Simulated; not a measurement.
# ZnSe(100) (P6_3mc bulk, slab 12 Å thick): what a tunnelling microscope would see

The task: relax ZnSe(100) (P6_3mc bulk, slab 12 Å thick) and compute the vacuum tail of its states by energy, as an STM tip samples it.

Method: DFT PBEsol, scalar-relativistic, plane waves, PAW.

## (1) Starting point

It takes space group Pmc2_1 (No. 26, orthorhombic). Conventional cell: a = 3.980 Å, b = 28.489 Å, c = 6.530 Å, α = 90.00°, β = 90.00°, γ = 90.00°. Zn (site symmetry m) has 3 Se at 2.42 to 2.51 Å as nearest neighbours. Se (site symmetry m) has 3 Zn at 2.42 to 2.51 Å as nearest neighbours. Around Zn (site symmetry m) lie 4 Se at 2.42 to 2.51 Å. Around Se (site symmetry m) lie 4 Zn at 2.42 to 2.51 Å.

Structure file:

```cif
data_structure
_symmetry_space_group_name_H-M 'P 1'
_symmetry_Int_Tables_number 1
_cell_length_a 3.9800
_cell_length_b 6.5300
_cell_length_c 28.4893
_cell_angle_alpha 90.000
_cell_angle_beta 90.000
_cell_angle_gamma 90.000
_cell_volume 740.42
loop_
_atom_site_label
_atom_site_type_symbol
_atom_site_fract_x
_atom_site_fract_y
_atom_site_fract_z
_atom_site_occupancy
Zn1 Zn 0.00000 0.00000 0.29836 1
Se1 Se 0.00000 0.61500 0.29836 1
Zn2 Zn 0.50000 0.50000 0.33869 1
Se2 Se 0.50000 0.11500 0.33869 1
Zn3 Zn 0.50000 0.00000 0.41934 1
Se3 Se 0.50000 0.61500 0.41934 1
Zn4 Zn 0.00000 0.50000 0.45967 1
Se4 Se 0.00000 0.11500 0.45967 1
Zn5 Zn 0.00000 0.00000 0.54033 1
Se5 Se 0.00000 0.61500 0.54033 1
Zn6 Zn 0.50000 0.50000 0.58066 1
Se6 Se 0.50000 0.11500 0.58066 1
Zn7 Zn 0.50000 0.00000 0.66131 1
Se7 Se 0.50000 0.61500 0.66131 1
Zn8 Zn 0.00000 0.50000 0.70164 1
Se8 Se 0.00000 0.11500 0.70164 1
```

Slab cut from the bulk at the bulk's listed lattice constants, lower half held.

## (2) Relaxing the atoms

input.yaml

```yaml
crystal:
  lattice:
    - [3.97999952, 0.0, 0.0]
    - [0.0, 6.53, 0.0]
    - [0.0, 0.0, 28.4892692597]
  atoms:
    - { symbol: Zn, position: [0.0, 0.0, 0.2983579509] }
    - { symbol: Se, position: [0.0, 0.615, 0.2983579509] }
    - { symbol: Zn, position: [0.5, 0.5, 0.3386863628] }
    - { symbol: Se, position: [0.5, 0.115, 0.3386863628] }
    - { symbol: Zn, position: [0.5, 0.0, 0.4193431866] }
    - { symbol: Se, position: [0.5, 0.615, 0.4193431866] }
    - { symbol: Zn, position: [0.0, 0.5, 0.4596715881] }
    - { symbol: Se, position: [0.0, 0.115, 0.4596715881] }
    - { symbol: Zn, position: [0.0, 0.0, 0.5403284119] }
    - { symbol: Se, position: [0.0, 0.615, 0.5403284119] }
    - { symbol: Zn, position: [0.5, 0.5, 0.5806568134] }
    - { symbol: Se, position: [0.5, 0.115, 0.5806568134] }
    - { symbol: Zn, position: [0.5, 0.0, 0.6613136372] }
    - { symbol: Se, position: [0.5, 0.615, 0.6613136372] }
    - { symbol: Zn, position: [0.0, 0.5, 0.7016420491] }
    - { symbol: Se, position: [0.0, 0.115, 0.7016420491] }
basis:
  ecutwfc: 420.0
  fft_grid_basis: typed
kpoints:
  mp_grid: { grid: [7, 4, 1] }
hamiltonian:
  xc: pbesol
  pseudopotentials: { kind: paw }
scf:
  occupations: { method: gaussian, width: 0.05 }
output:
  forces: true
  eigenvalues: true
efield:
  axis: 3
  dipole_correction: true
  ramp_width: 0.04
relax:
  adjacent_minimum: "off"
  f_tol: 0.04
  max_steps: 40
  constraints: [{ sites: [0, 1, 2, 3, 4, 5, 6, 7] }]
```

Run with:

```bash
$ dft run input.yaml --threads 4 --pin off --max-ram 8847MiB --backend cpu --events-out ev --progress --plain --runs-dir out
```

The program printed:

```text
Warning: RAYON_NUM_THREADS=4 ignored (pool sized by the plan → 4); use --threads N
Engine: dft, x86_64-unknown-linux-gnu
Pseudopotentials: kind: paw
Pseudopotential: Zn, paw, valence charge 12, recommended cutoff 420 eV (normal), Zn.paw
Pseudopotential: Se, paw, valence charge 16, recommended cutoff 420 eV (normal), Se.paw
Functional definition: PBEsol
  exchange = pbesol_x
  correlation = pbesol_c
Crystal: 16 atoms, lattice volume = 740.419 Å³
Basis set: ecut = 420 eV, 14499 PW (Γ), exchange–correlation on 54×90×384 points (8 copies of the dense FFT grid, shifted against one another)
Bands: 135, of which v1, the nominal top of the filled ones, is band 112 counted from 1 (111 counted from 0)
Symmetry: 2 space group operations
k-points: 12 of 28 (time reversal used)
Non-local potential: Zn, projectors of the file, l = 0: 2, l = 1: 2, l = 2: 3, l = 3: 1
Non-local potential: Se, projectors of the file, l = 0: 2, l = 1: 2, l = 2: 3, l = 3: 1
PAW form: soft (Blöchl's): semilocal exchange-correlation on the pseudo side does not see the compensation charge
PAW frozen core: Zn, regenerated for the run's functional, and the local potential with it (the file was generated under x = pbe(κ = 0.804, μ = 0.2195149727645171), c = pbe(β = 0.06672455060314922))
PAW frozen core: Se, regenerated for the run's functional, and the local potential with it (the file was generated under x = pbe(κ = 0.804, μ = 0.2195149727645171), c = pbe(β = 0.06672455060314922))
PAW one-centre angular grid: Zn, 590 points (default); XC on 64 Gauss nodes
PAW one-centre angular grid: Se, 590 points (default); XC on 64 Gauss nodes
Initial density: superposition of atomic densities (neutral atoms: chi_scale 0, normalization atom), corrected by the library's trained network
Initial wavefunctions: pseudopotential atomic-orbital guess
Functional: x = pbesol(κ = 0.804, μ = 0.12345679012345678), c = pbesol(β = 0.046)
SCF iter   1: F=—  HF=-69649.072771 eV  |F-HF|=—  |Δ(HF+E_count)|=         —  Δρ=2.53e-3  dr2=4.93e-2  ethr=1.77e-3  p=0.000 e·Å  D=1.54e-13 V/Å  ΔV_dip=-0.00 eV  dr2_dipole=4.10e-8  V_vac-E_F(+/−)=4.61/4.61 eV  ⟨swp⟩=7.5  Hψ=6884  notcnv=0  defer=121
efield: sawtooth ramp at fractional position 0.9800 (placed from the atoms, in the widest stretch of the axis that holds none; the zero of the levels goes with the place), width 0.0400; the density the first Hamiltonian is built on has a dipole p = 0.000 e·Å; the dipole correction subtracts the counter field D = 1.54e-13 V/Å, which shifts the + side's vacuum level by -0.00 eV against the − side's; the planar-averaged density in the ramp window peaks in size at 7.1e-6 e/Å³
preconditioner: auto → Resta (q_TF=auto, 2.235 Å⁻¹)  ε∞=3.4  [insulator: Δε(μ)=0.833 eV  Ē_g=10.602 eV  σ=0.050 eV  W_gap=1.00  n_scr=154 (ndim 8)  ℏωp=16.4 eV  f_vac=0.507  D(μ)=0.00/eV (n_scr^D=0)  ε∞_Penn≈3.4  vacuum switching on, ρ_ref=8.2e-3 e/Å³]
SCF iter   2: F=—  HF=-69649.058544 eV  |F-HF|=—  |Δ(HF+E_count)|=   1.42e-2  Δρ=8.03e-4  dr2=7.38e-3  ethr=2.20e-5  p=-0.000 e·Å  D=-2.02e-5 V/Å  ΔV_dip=0.00 eV  dr2_dipole=6.78e-8  V_vac-E_F(+/−)=4.66/4.66 eV  ⟨swp⟩=2.0  Hψ=2783  notcnv=0  defer=193
SCF iter   3: F=—  HF=-69649.057741 eV  |F-HF|=—  |Δ(HF+E_count)|=   8.03e-4  Δρ=6.43e-4  dr2=2.33e-3  ethr=3.30e-6  p=0.000 e·Å  D=1.03e-5 V/Å  ΔV_dip=-0.00 eV  dr2_dipole=1.34e-8  V_vac-E_F(+/−)=4.65/4.65 eV  ⟨swp⟩=2.0  Hψ=2241  notcnv=0  defer=193
SCF iter   4: F=—  HF=-69649.057569 eV  |F-HF|=—  |Δ(HF+E_count)|=   1.71e-4  Δρ=1.78e-4  dr2=2.28e-4  ethr=1.04e-6  p=0.000 e·Å  D=1.92e-6 V/Å  ΔV_dip=-0.00 eV  dr2_dipole=4.75e-10  V_vac-E_F(+/−)=4.65/4.65 eV  ⟨swp⟩=2.0  Hψ=2151  notcnv=0  defer=193
SCF iter   5: F=—  HF=-69649.057680 eV  |F-HF|=—  |Δ(HF+E_count)|=   1.11e-4  Δρ=5.70e-5  dr2=2.91e-5  ethr=1.02e-7  p=-0.000 e·Å  D=-3.63e-6 V/Å  ΔV_dip=0.00 eV  dr2_dipole=1.99e-9  V_vac-E_F(+/−)=4.65/4.65 eV  ⟨swp⟩=2.0  Hψ=2287  notcnv=0  defer=193
SCF iter   6: F=-69649.057703 eV  HF=-69649.057707 eV  |F-HF|=4.12e-6  |Δ(HF+E_count)|=   2.75e-5  Δρ=3.25e-5  dr2=7.25e-6  ethr=1.30e-8  p=0.000 e·Å  D=6.34e-6 V/Å  ΔV_dip=-0.00 eV  dr2_dipole=5.42e-9  V_vac-E_F(+/−)=4.65/4.65 eV  ⟨swp⟩=17.2  Hψ=8992  notcnv=0
SCF 1 converged in 6 iterations: F = -69649.057703 eV  dr2 = 7.25e-6
relax step   1: F+E_penalty+E_count = -69649.05770301 eV  Δ(F+E_penalty+E_count) = +0.000e0 eV  max|allowed force component| = 1.276e0 eV/Å  Δτ_max = 0.0000 Å  (6 SCF iters, dr2 threshold 4.00e-5 eV, accepted)
[... 11 lines left out ...]
relax step   2: F+E_penalty+E_count = -69649.44507973 eV  Δ(F+E_penalty+E_count) = -3.874e-1 eV  max|allowed force component| = 8.198e-1 eV/Å  Δτ_max = 0.1948 Å  (5 SCF iters, dr2 threshold 1.00e-4 eV, accepted)
[... 8 lines left out ...]
relax step   3: F+E_penalty+E_count = -69649.63785277 eV  Δ(F+E_penalty+E_count) = -1.928e-1 eV  max|allowed force component| = 4.933e-1 eV/Å  Δτ_max = 0.1948 Å  (5 SCF iters, dr2 threshold 4.20e-5 eV, accepted)
[... 8 lines left out ...]
relax step   4: F+E_penalty+E_count = -69649.70440383 eV  Δ(F+E_penalty+E_count) = -6.655e-2 eV  max|allowed force component| = 1.248e-1 eV/Å  Δτ_max = 0.1948 Å  (5 SCF iters, dr2 threshold 8.81e-5 eV, accepted)
[... 11 lines left out ...]
relax step   5: F+E_penalty+E_count = -69649.71578033 eV  Δ(F+E_penalty+E_count) = -1.138e-2 eV  max|allowed force component| = 4.328e-2 eV/Å  Δτ_max = 0.1235 Å  (8 SCF iters, accepted)
[... 10 lines left out ...]
relax step   6: F+E_penalty+E_count = -69649.71691731 eV  Δ(F+E_penalty+E_count) = -1.137e-3 eV  max|allowed force component| = 1.591e-2 eV/Å  Δτ_max = 0.0409 Å  (7 SCF iters, accepted)
SCF converged after 7 iterations
Free energy (F): -69649.716917 eV
Harris-Foulkes:  -69649.716917 eV  (|F-HF|=2.22e-8)
Internal energy: -69649.716917 eV  (E = F + TS)
E sigma→0 (E₀):  -69649.716917 eV
Fermi energy:    1.148081 eV
Dipole field:    D = -0.014129 V/Å  (p = -0.057811 e·Å, saw-weighted, corrected)
Work function:   Φ+ = 5.0028 eV   Φ− = 4.6003 eV
Levels:          The Fermi level and band energies are counted from a zero that moves with the ramp; work functions are not
--- Per-component energies (eV) ---
  E_band       = -4456.825018
  E_kinetic    = 1999.195307
  E_local      = -265075.518295  (includes V_loc(G=0)·N_el)
  E_nonlocal   = 181.932073
  E_hartree    = 130533.651306
  E_xc         = -1910.071777
  E_vxc        = -1202.065087  (∫ρ·V_xc dr)
  E_paw        = -29270.806737  (= ΣΔE_a)
  E_vpaw       = -1427.633909  (= ΣTr[D̂ρ^β])
  E_aug_tail   = -0.007541  (compensation charges beyond the density's cutoff)
  E_efield     = 0.000408  (sawtooth field / dipole correction)
  E_vefield    = -0.035497  (∫n·V_field dr)
  E_ewald      = 93877.461896
  E_core_change = 14.446443  (= ΣΔE_core)
  E_smearing   = -0.000000  (= −TS)
  E_closure    = 0.000000  (closes the sum)
  Σ components = -69649.716917   (vs F -69649.716917, Δ=0.00e0)
--- Forces (eV/Å), atoms counted from 1 ---
  atom   1  Zn     0.00000000    -1.28205193     1.05195397
  atom   2  Se    -0.00000000     0.49692873    -0.49805696
  atom   3  Zn     0.00000000     0.22886229    -0.23914684
  atom   4  Se    -0.00000000     0.71497721    -0.77805488
  atom   5  Zn    -0.00000000    -0.57608564     0.22256294
  atom   6  Se     0.00000000     0.30907455     0.26626461
  atom   7  Zn    -0.00000000    -0.20666514    -0.02794528
  atom   8  Se     0.00000000     0.32764587     0.00429309
  atom   9  Zn     0.00000000     0.00040774    -0.00478734
  atom  10  Se    -0.00000000    -0.00156340    -0.00277644
  atom  11  Zn     0.00000000    -0.00758386    -0.00379133
  atom  12  Se    -0.00000000     0.00324890    -0.00178614
  atom  13  Zn     0.00000000    -0.01590655     0.00655333
  atom  14  Se    -0.00000000     0.01111250     0.00224756
  atom  15  Zn     0.00000000    -0.00354779     0.00453042
  atom  16  Se     0.00000000     0.00116952    -0.00203891
  max |Σ_I F_I| component: 2.30e-5 eV/Å
--- Band table (eV; the first three rows and the last of 12) ---
  k-point 0: bands = ["-46.7657", "-46.7647", "-46.7330", "-46.7219", "-46.7177", "-46.6050", "-46.6029", "-46.5865", "-46.5783", "-46.5722", "-46.4922", "-46.4914", "-46.4772", "-46.4767", "-46.4753", "-46.4714", "-46.4709", "-46.4665", "-46.4645", "-46.4628", "-46.4444", "-46.4437", "-46.4380", "-46.4368", "-46.4337", "-46.2679", "-46.2669", "-46.2599", "-46.2585", "-46.2570", "-46.0186", "-46.0111", "-45.9767", "-45.9693", "-45.9575", "-45.6902", "-45.6877", "-45.6243", "-45.5885", "-45.5765", "-12.8338", "-12.6562", "-12.3872", "-12.1410", "-12.0068", "-11.8228", "-11.5849", "-11.1485", "-6.3479", "-6.3306", "-6.2722", "-6.1783", "-6.1444", "-6.1344", "-6.1249", "-6.1197", "-6.1054", "-6.0794", "-6.0596", "-6.0504", "-6.0426", "-6.0228", "-6.0159", "-6.0040", "-5.9576", "-5.9402", "-5.9141", "-5.9067", "-5.8477", "-5.8314", "-5.8190", "-5.8043", "-5.7845", "-5.7662", "-5.7547", "-5.7259", "-5.6791", "-5.6195", "-5.6115", "-5.5912", "-5.5628", "-5.5202", "-5.5174", "-5.4945", "-5.4340", "-5.3529", "-5.3285", "-5.3284", "-4.7523", "-4.4435", "-4.1802", "-4.0320", "-3.3586", "-3.0577", "-2.7405", "-2.2891", "-1.7407", "-1.6596", "-1.3457", "-1.1139", "-0.9135", "-0.8352", "-0.5371", "-0.3093", "-0.2961", "-0.2530", "0.0188", "0.0430", "0.2291", "0.4161", "0.5131", "0.6189", "1.6773", "2.5172", "3.3125", "3.3307", "3.5941", "3.7261", "4.0214", "4.0724", "4.7272", "5.1618", "5.5278", "5.7095", "5.7276", "5.9301", "6.1439", "6.3911", "6.5388", "6.6711", "6.7090", "6.8109", "6.9017", "7.0775", "7.1920"]
[... 3 lines left out ...]
--- Relaxed structure (6 steps of the walk, 6 accepted, 0 SCFs on fresh bases) ---
  F+E_penalty+E_count = -69649.71691731 eV   max|allowed force component| = 1.591e-2 eV/Å
  atoms:
    - { symbol: Zn, position: [0.0, 0.0, 0.2983579509] }
    - { symbol: Se, position: [0.0, 0.615, 0.2983579509] }
    - { symbol: Zn, position: [0.49999999999999994, 0.5, 0.3386863628] }
    - { symbol: Se, position: [0.49999999999999994, 0.11499999999999999, 0.3386863628] }
    - { symbol: Zn, position: [0.49999999999999994, 0.0, 0.4193431866] }
    - { symbol: Se, position: [0.49999999999999994, 0.615, 0.4193431866] }
    - { symbol: Zn, position: [0.0, 0.5, 0.4596715881] }
    - { symbol: Se, position: [0.0, 0.11499999999999999, 0.4596715881] }
    - { symbol: Zn, position: [-1.0830527198309226e-18, -0.00866994744218415, 0.5409528147285608] }
    - { symbol: Se, position: [7.802057685082078e-19, 0.6172298869712489, 0.5407990508789295] }
    - { symbol: Zn, position: [0.49999999999999994, 0.4906110574454901, 0.5801848958160218] }
    - { symbol: Se, position: [0.49999999999999994, 0.11579719956102352, 0.5811983382053048] }
    - { symbol: Zn, position: [0.49999999999999994, 0.004430742828549089, 0.6640189324971248] }
    - { symbol: Se, position: [0.49999999999999994, 0.6178009495169062, 0.6615748930498675] }
    - { symbol: Zn, position: [-2.856431013877933e-17, 0.4316476263957349, 0.6813659614643764] }
    - { symbol: Se, position: [1.348869776616428e-18, 0.09556607003408386, 0.7077937941608452] }
```

Run time: 2 min. Hardware: 4 threads of Intel Xeon 6975P-C (Granite Rapids), shared host; peak memory 2.5 GiB.

Relaxation path:

| step | energy from step 1 (eV/cell) | largest force component (eV/Å) |
| --- | --- | --- |
| 1 | 0.0000 | 1.2763 |
| 2 | -0.3874 | 0.8198 |
| 3 | -0.5801 | 0.4933 |
| 4 | -0.6467 | 0.1248 |
| 5 | -0.6581 | 0.0433 |
| 6 | -0.6592 | 0.0159 |

Step 1 is the start.

A dipole layer in the vacuum cancels the field that periodic copies would set up if the slab's two faces differ.

Atoms 1, 2, 3, 4, 5, 6, 7, 8 (counted from 1; the input counts from 0) are held at their places.

From the log: gap on the mesh 1.06 eV; dipole along +c -0.058 e·Å per cell.

(Continued in part 2 of 2.)
